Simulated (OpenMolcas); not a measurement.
**Re³⁺ among point charges: CASSCF and CASPT2 levels and susceptibility**

How does a field of 4 point charges split the states of Re³⁺, and what χT follows?

The numbers are computed with OpenMolcas 26.06 (state-averaged CASSCF and CASPT2, spin-orbit coupling by RASSI with atomic mean-field integrals), except any that are marked as measured or tabulated.

### Step 1. What is computed

```
Species                           : Re³⁺ (rhenium, Z = 75, 72 electrons)
Basis                             : ANO-RCC-VDZP [7s6p4d2f1g], 68 functions
Scalar Hamiltonian                : DKH2, point nucleus
Inactive shells                   : 1s 2s 2p 3s 3p 3d 4s 4p 4d 4f 5s 5p
Active space                      : 4 electrons in 5 orbitals (5d)
Some configurations of this space : 5d4
Orbitals                          : optimised for each spin and parity, averaged over all roots
```

Outer shells as boxes (Hund's rule):

5d4
```
5d [↑ ][↑ ][↑ ][↑ ][  ]
```

The ion sits among 4 point charges of -2 e arranged as a tetrahedron (Td), 1.96 Å from the ion.

The work runs as a chain of OpenMolcas steps in one folder; each step below is one input file. Labels, J, g values, rates, χT and fits are worked out afterwards by a script from the matrices that RASSI stores.

### Step 2. GATEWAY and SEWARD: basis and integrals

Input file a.inp:

```
&GATEWAY
Coord
1

Re 0.0 0.0 0.0
Basis=ANO-RCC-VDZP
Group=NoSym
NoMove
AngMom=0.0 0.0 0.0
AMFI
XField
4 Angstrom 0
1.131607 1.131607 1.131607 -2.000000
1.131607 -1.131607 -1.131607 -2.000000
-1.131607 1.131607 -1.131607 -2.000000
-1.131607 -1.131607 1.131607 -2.000000
&SEWARD
```

Launch:

```bash
OMP_NUM_THREADS=1 MOLCAS_MEM=1689 MOLCAS_PROJECT=a pymolcas a.inp > a.log
```

Output:

```text
Basis set label: RE.ANO-RCC...7S6P4D2F1G.

      Electronic valence basis set:
      ------------------
      Associated Effective Charge  75.000000 au
      Associated Actual Charge     75.000000 au
      Nuclear Model: Point charge

      Shell  nPrim  nBasis  Cartesian Spherical Contaminant
         s      24       7        X
         p      21       6        X
         d      15       4                 X
         f      11       2                 X
         g       4       1                 X
                  Relativistic Douglas-Kroll-Hess integrals:
                    - DKH order of Hamiltonian: 2
                    - DKH order of Properties : 0
                  Atomic mean-field integrals
```

### Step 3. Reference wave functions, quintets, 5 roots

Input file a.inp:

```
&RASSCF
FileOrb=start.orb
Symmetry=1
Spin=5
nActEl=4 0 0
Inactive=34
Ras2=5
CIRoot=5 5 1
SDav=5
CIMx=300
Iter=120 100
PrWF=0.3
OrbListing=Nothing
MaxOrb=0
>>> COPY $Project.JobIph JOB001
```

Launch:

```bash
OMP_NUM_THREADS=1 MOLCAS_MEM=1689 MOLCAS_PROJECT=a pymolcas a.inp > a.log
```

start.orb holds the contracted functions of the basis, ordered by shell, or the orbitals of the step before.

Output (excerpt; [...] marks lines left out):

```text
[...]
      Number of active orbitals                  5
[...]
      Spin quantum number                      2.0
[...]
      Active orbitals                            5
[...]
      Number of CSFs                             5
      Number of root(s) required                 5
[...]
      Convergence after 11 iterations
[...]
      Natural orbitals and occupation numbers for root  1
      sym 1:   1.000000  -0.000000   1.000000   1.000000   1.000000
      Natural orbitals and occupation numbers for root  2
      sym 1:   1.000000   1.000000   1.000000  -0.000000   1.000000
      Natural orbitals and occupation numbers for root  3
      sym 1:   0.000000   1.000000   1.000000   1.000000   1.000000
::    RASSCF root number  1 Total energy: -16681.32592798
::    RASSCF root number  2 Total energy: -16681.32592798
::    RASSCF root number  3 Total energy: -16681.32592798
::    RASSCF root number  4 Total energy: -16681.30429218
::    RASSCF root number  5 Total energy: -16681.30429218
```

### Step 4. CASSCF: triplets, 45 roots

Input file a.inp:

```
&RASSCF
FileOrb=start.orb
Symmetry=1
Spin=3
nActEl=4 0 0
Inactive=34
Ras2=5
CIRoot=45 45 1
SDav=45
CIMx=300
Iter=120 100
PrWF=0.3
OrbListing=Nothing
MaxOrb=0
>>> COPY $Project.JobIph JOB002
```

Output (excerpt; [...] marks lines left out):

```text
[...]
      Number of active orbitals                  5
[...]
      Spin quantum number                      1.0
[...]
      Active orbitals                            5
[...]
      Number of CSFs                            45
      Number of root(s) required                45
[...]
      Convergence after  9 iterations
[...]
      Natural orbitals and occupation numbers for root  1
      sym 1:   0.089301   0.899400   1.855345   0.138418   1.017537
      Natural orbitals and occupation numbers for root  2
      sym 1:   0.172185   0.088061   1.055227   0.866138   1.818389
      Natural orbitals and occupation numbers for root  3
      sym 1:   0.088682   0.202470   1.090568   0.834374   1.783906
::    RASSCF root number  1 Total energy: -16681.26992217
::    RASSCF root number  2 Total energy: -16681.26992217
::    RASSCF root number  3 Total energy: -16681.26992217
[...]
::    RASSCF root number 27 Total energy: -16681.21326165
::    RASSCF root number 28 Total energy: -16681.21307367
::    RASSCF root number 29 Total energy: -16681.21307367
::    RASSCF root number 30 Total energy: -16681.21307367
```

### Step 5. Reference wave functions, singlets, 50 roots

Input file a.inp:

```
&RASSCF
FileOrb=start.orb
Symmetry=1
Spin=1
nActEl=4 0 0
Inactive=34
Ras2=5
CIRoot=50 50 1
SDav=50
CIMx=300
Iter=120 100
PrWF=0.3
OrbListing=Nothing
MaxOrb=0
>>> COPY $Project.JobIph JOB003
```

Launch:

```bash
OMP_NUM_THREADS=1 MOLCAS_MEM=1689 MOLCAS_PROJECT=a pymolcas a.inp > a.log
```

Output (excerpt; [...] marks lines left out):

```text
[...]
      Number of active orbitals                  5
[...]
      Spin quantum number                      0.0
[...]
      Active orbitals                            5
[...]
      Number of CSFs                            50
      Number of root(s) required                50
[...]
      Convergence after  9 iterations
[...]
      Natural orbitals and occupation numbers for root  1
      sym 1:   0.054416   0.054416   1.918376   0.054416   1.918376
      Natural orbitals and occupation numbers for root  2
      sym 1:   0.984077   0.056026   1.905689   0.042621   1.011586
      Natural orbitals and occupation numbers for root  3
      sym 1:   0.043145   0.776569   1.207364   0.262538   1.710384
::    RASSCF root number  1 Total energy: -16681.25698955
::    RASSCF root number  2 Total energy: -16681.23945219
::    RASSCF root number  3 Total energy: -16681.23945219
[...]
::    RASSCF root number 27 Total energy: -16681.17308552
::    RASSCF root number 28 Total energy: -16681.17174919
::    RASSCF root number 29 Total energy: -16681.16778214
::    RASSCF root number 30 Total energy: -16681.16087375
```

### Step 6. State interaction with spin-orbit coupling

Input file a.inp:

```
&RASSI
NrOfJobIphs=3 5 45 50
1 2 3 4 5
1 2 3 4 5 6 7 8 9 10 11 12 13 14 15 16 17 18 19 20 21 22 23 24 25 26 27
28 29 30 31 32 33 34 35 36 37 38 39 40 41 42 43 44 45
1 2 3 4 5 6 7 8 9 10 11 12 13 14 15 16 17 18 19 20 21 22 23 24 25 26 27
28 29 30 31 32 33 34 35 36 37 38 39 40 41 42 43 44 45 46 47 48 49 50
IphNames
JOB001
JOB002
JOB003
EJob
SpinOrbit
DIPRint=1.0
SOCoupling=1000.0
Subsets=2
Property=9
'ANGMOM' 1 'ANGMOM' 2 'ANGMOM' 3 'MLTPL  1' 1 'MLTPL  1' 2 'MLTPL  1' 3
'AMFI' 1 'AMFI' 2 'AMFI' 3
SOProperty=3
'ANGMOM' 1 'ANGMOM' 2 'ANGMOM' 3
```

Output:

```text
SPIN-FREE ENERGIES:
  (Shifted by EMIN (a.u.) =     -16681.3259279809)

 SF State       Relative EMIN(au)   Rel lowest level(eV)    D:o, cm**(-1)      L_eff

     1             0.0000000000        0.0000000000              0.0000         1.9
     2             0.0000000000        0.0000000000              0.0000         1.9
     3             0.0000000000        0.0000000000              0.0000         1.9
     4             0.0216358057        0.5887402650           4748.5105         2.0
     5             0.0216358057        0.5887402650           4748.5105         2.0
     6             0.0560058132        1.5239958156          12291.8552         3.9
     7             0.0560058132        1.5239958156          12291.8552         3.9
     8             0.0560058132        1.5239958156          12291.8552         3.9
     9             0.0647225062        1.7611891162          14204.9482         4.3
    10             0.0647225062        1.7611891162          14204.9482         4.3
    11             0.0647225062        1.7611891162          14204.9482         4.3
    51             0.0689384282        1.8759101974          15130.2361         4.7
    13             0.0744457513        2.0257720927          16338.9538         4.2
    14             0.0744457513        2.0257720927          16338.9538         4.2
    12             0.0744457513        2.0257720927          16338.9538         4.2
    16             0.0790354091        2.1506630432          17346.2673         4.3
    15             0.0790354091        2.1506630432          17346.2673         4.3
    18             0.0792524064        2.1565678411          17393.8927         4.0
    19             0.0792524064        2.1565678411          17393.8927         4.0
    17             0.0792524064        2.1565678411          17393.8927         4.0
    52             0.0864757902        2.3531261268          18979.2422         5.2
    53             0.0864757902        2.3531261268          18979.2422         5.2
    54             0.0864757902        2.3531261268          18979.2422         5.2
    20             0.0873831054        2.3778154319          19178.3748         2.8
    21             0.0873831054        2.3778154319          19178.3748         2.8
    22             0.0873831054        2.3778154319          19178.3748         2.8
    24             0.0950096228        2.5853435421          20852.2019         3.1
    25             0.0950096228        2.5853435421          20852.2019         3.1
    23             0.0950096228        2.5853435421          20852.2019         3.1
    27             0.0954505381        2.5973414588          20948.9717         4.0
    28             0.0954505381        2.5973414588          20948.9717         4.0
    26             0.0954505381        2.5973414588          20948.9717         4.0
    30             0.0981135422        2.6698054928          21533.4335         4.3
    29             0.0981135422        2.6698054928          21533.4335         4.3
    55             0.1020885867        2.7779719645          22405.8549         5.7
    56             0.1020885867        2.7779719645          22405.8549         5.7
    57             0.1020885867        2.7779719645          22405.8549         5.7
    31             0.1024230513        2.7870732091          22479.2614         2.8
    58             0.1075856364        2.9275543063          23612.3179         4.5
    59             0.1075856364        2.9275543063          23612.3179         4.5
Eigenvalues of complex Hamiltonian:
   -----------------------------------
  (Shifted by EMIN (a.u.) =     -16681.3259279809)

 SO State       Relative EMIN(au)   Rel lowest level(eV)    D:o, cm**(-1)     J-value

     1            -0.0357340799        0.0000000000              0.0000         0.6
     2            -0.0240607253        0.3176481617           2562.0052         1.0
     3            -0.0240607253        0.3176481617           2562.0052         1.1
     4            -0.0240607253        0.3176481617           2562.0052         1.0
     5            -0.0145584637        0.5762178734           4647.5106         1.8
     6            -0.0145584637        0.5762178734           4647.5106         1.4
     7            -0.0145584637        0.5762178734           4647.5106         1.8
     8            -0.0102779376        0.6926969210           5586.9775         2.1
     9            -0.0102779376        0.6926969210           5586.9775         1.6
    10            -0.0049398524        0.8379536202           6758.5517         2.2
    11            -0.0049398524        0.8379536203           6758.5517         2.1
    12            -0.0049398524        0.8379536203           6758.5517         2.8
    13            -0.0001205383        0.9690938376           7816.2689         2.6
    14            -0.0001205383        0.9690938376           7816.2689         2.8
    15            -0.0001205383        0.9690938376           7816.2689         2.6
    16             0.0138953345        1.3504851660          10892.3974         2.3
    17             0.0155612930        1.3958182046          11258.0331         2.6
    18             0.0155612930        1.3958182046          11258.0331         2.8
    19             0.0155612930        1.3958182046          11258.0331         2.8
    20             0.0156495161        1.3982188795          11277.3958         3.0
    21             0.0160407319        1.4088644024          11363.2577         3.2
    22             0.0160407319        1.4088644024          11363.2577         2.6
    23             0.0165478903        1.4226648872          11474.5662         1.7
    24             0.0165478903        1.4226648872          11474.5662         3.5
    25             0.0165478903        1.4226648872          11474.5662         3.5
    26             0.0259664902        1.6789580457          13541.7099         2.5
    27             0.0409465483        2.0865861936          16829.4526         2.7
    28             0.0409465483        2.0865861935          16829.4526         3.0
    29             0.0426621077        2.1332689425          17205.9744         3.5
    30             0.0426621077        2.1332689426          17205.9744         3.5
    31             0.0426621077        2.1332689427          17205.9744         1.9
    32             0.0460762428        2.2261722915          17955.2904         2.9
    33             0.0460762428        2.2261722917          17955.2904         2.9
    34             0.0460762428        2.2261722915          17955.2904         3.0
    35             0.0494280906        2.3173807160          18690.9360         2.5
    36             0.0527272660        2.4071558512          19415.0213         3.1
    37             0.0527272660        2.4071558513          19415.0213         3.1
    38             0.0527272660        2.4071558512          19415.0213         3.0
    39             0.0548644993        2.4653129325          19884.0898         3.2
    40             0.0548644993        2.4653129324          19884.0898         3.4
    41             0.0548644993        2.4653129325          19884.0898         3.5
Weights of the five most important spin-orbit-free states for each spin-orbit state.

 SO State  Total energy (au)           Spin-free states, spin, and weights
 -------------------------------------------------------------------------------------------------------
    1        -0.035734       3 2.0  0.1965    1 2.0  0.1965    2 2.0  0.1965    5 2.0  0.0737    4 2.0  0.0737
    2        -0.024061       3 2.0  0.3300    2 2.0  0.2088    1 2.0  0.1997    4 2.0  0.0821    5 2.0  0.0632
    3        -0.024061       2 2.0  0.3101    1 2.0  0.2331    3 2.0  0.1954    5 2.0  0.1137    4 2.0  0.0316
    4        -0.024061       1 2.0  0.3057    2 2.0  0.2197    3 2.0  0.2132    4 2.0  0.1042    5 2.0  0.0410
    5        -0.014558       3 2.0  0.3318    2 2.0  0.2994    1 2.0  0.2665    5 2.0  0.0292    8 1.0  0.0143
    6        -0.014558       2 2.0  0.3288    3 2.0  0.2884    1 2.0  0.2806    4 2.0  0.0351    7 1.0  0.0138
    7        -0.014558       1 2.0  0.3507    3 2.0  0.2776    2 2.0  0.2695    5 2.0  0.0260    4 2.0  0.0143
    8        -0.010278       2 2.0  0.3185    3 2.0  0.2354    1 2.0  0.2140    4 2.0  0.0851    5 2.0  0.0851
    9        -0.010278       1 2.0  0.2979    3 2.0  0.2765    2 2.0  0.1934    5 2.0  0.0851    4 2.0  0.0851
   10        -0.004940       3 2.0  0.4157    2 2.0  0.2826    1 2.0  0.2053    4 2.0  0.0171    9 1.0  0.0106
   11        -0.004940       2 2.0  0.3920    1 2.0  0.3470    3 2.0  0.1646    4 2.0  0.0184   11 1.0  0.0107
   12        -0.004940       1 2.0  0.3513    3 2.0  0.3233    2 2.0  0.2290    5 2.0  0.0231   11 1.0  0.0092
```

Time for these steps: 29 s (1 thread of Arm Neoverse V1, shared host).

Spin-free states, with their symmetry labels:

| state | degeneracy | E (cm-1) | free-ion L (%) |
| --- | --- | --- | --- |
| 5T2 | 3 | 0 | D (100) |
| 5E | 2 | 4749 | D (100) |
| 3T1 | 3 | 12292 | H (58) |
| 3T2 | 3 | 14205 | H (68) |
| 1A1 | 1 | 15130 | G (49) |
| 3T1 | 3 | 16339 | H (65) |
| 3E | 2 | 17346 | H (54) |
| 3T2 | 3 | 17394 | G (71) |
| 1T1 | 3 | 18979 | I (66) |
| 3T1 | 3 | 19178 | P (56) |
| 3T2 | 3 | 20852 | F (76) |
| 3T1 | 3 | 20949 | H (43) |
| 3E | 2 | 21533 | G (54) |
| 1T2 | 3 | 22406 | I (94) |
| 3A2 | 1 | 22479 | F (100) |
| 1E | 2 | 23612 | G (65) |
| 1A1 | 1 | 24361 | I (50) |
| 3A1 | 1 | 24727 | G (100) |
| 3T2 | 3 | 24769 | D (86) |
| 3T1 | 3 | 25225 | G (40) |
| 1T2 | 3 | 26171 | I (61) |
| 1A2 | 1 | 26484 | I (88) |
| 1T1 | 3 | 27006 | G (66) |
| 3E | 2 | 28683 | D (91) |

With spin-orbit coupling:

| E (cm-1) | Degeneracy | Label | 2S+1 |
| --- | --- | --- | --- |
| 0.0 | 1 | A1 | 5 |
| 2562 | 3 | T1 | 5 |
| 4648 | 3 | T2 | 5 |
| 5587 | 2 | E | 5 |
| 6759 | 3 | T1 | 5 |
| 7816 | 3 | T2 | 5 |
| 10892 | 1 | A2 | 5 |
| 11258 | 3 | T2 | 5 |
| 11277 | 1 | A1 | 5 |
| 11363 | 2 | E | 5 |
| 11475 | 3 | T1 | 5 |
| 13542 | 1 | A1 | 3 |
| 16829 | 2 | E | 3 |
| 17206 | 3 | T1 | 3 |
| 17955 | 3 | T2 | 3 |
| 18691 | 1 | A2 | 3 |
| 19415 | 3 | T1 | 3 |
| 19884 | 3 | T2 | 3 |
| 20388 | 1 | A1 | 3 |
| 20837 | 3 | T1 | 3 |
| 21905 | 2 | E | 3 |
| 22013 | 3 | T2 | 3 |
| 22315 | 2 | E | 3 |
| 22840 | 3 | T2 | 3 |

The table of states holds 24 of 43 computed; the rest, higher up, is left out.

Powder χT (cm³ K/mol): 0.00 at 2 K, 0.00 at 5 K, 0.00 at 10 K, 0.01 at 20 K, 0.02 at 50 K, 0.04 at 100 K, 0.07 at 150 K, 0.09 at 200 K, 0.11 at 250 K, 0.13 at 300 K.

A ligand-field fit to the states below 45000 cm-1 gives 10Dq = -4943 cm-1, B = 705 cm-1 and C = 3132 cm-1 (C/B = 4.44), with a deviation of 393 cm-1.

Orbitals of the lowest block (energies include the constant potential of the surroundings):

| shell | space | energy (hartree) | mean occupation | ⟨r²⟩ (bohr²) |
| --- | --- | --- | --- | --- |
| 1s | inactive | -2641.9023 | 2.000 | 0.000416 |
| 2s | inactive | -462.8069 | 2.000 | 0.00679 |
| 2p | inactive | -405.4549 | 6.000 | 0.00563 |
| 3s | inactive | -108.7169 | 2.000 | 0.0443 |
| 3p | inactive | -91.3899 | 6.000 | 0.0450 |
| 3d | inactive | -70.8856 | 10.000 | 0.0377 |
| 4s | inactive | -23.1185 | 2.000 | 0.220 |
| 4p | inactive | -17.3010 | 6.000 | 0.248 |
| 4d | inactive | -9.6923 | 10.000 | 0.290 |
| 4f | inactive | -1.2203 | 14.000 | 0.404 |
| 5s | inactive | -2.6889 | 2.000 | 1.23 |
| 5p | inactive | -1.0928 | 6.000 | 1.63 |
| 5d | RAS2 |  | 4.000 | 3.73 |

(Part 1 of 2 ends here.)
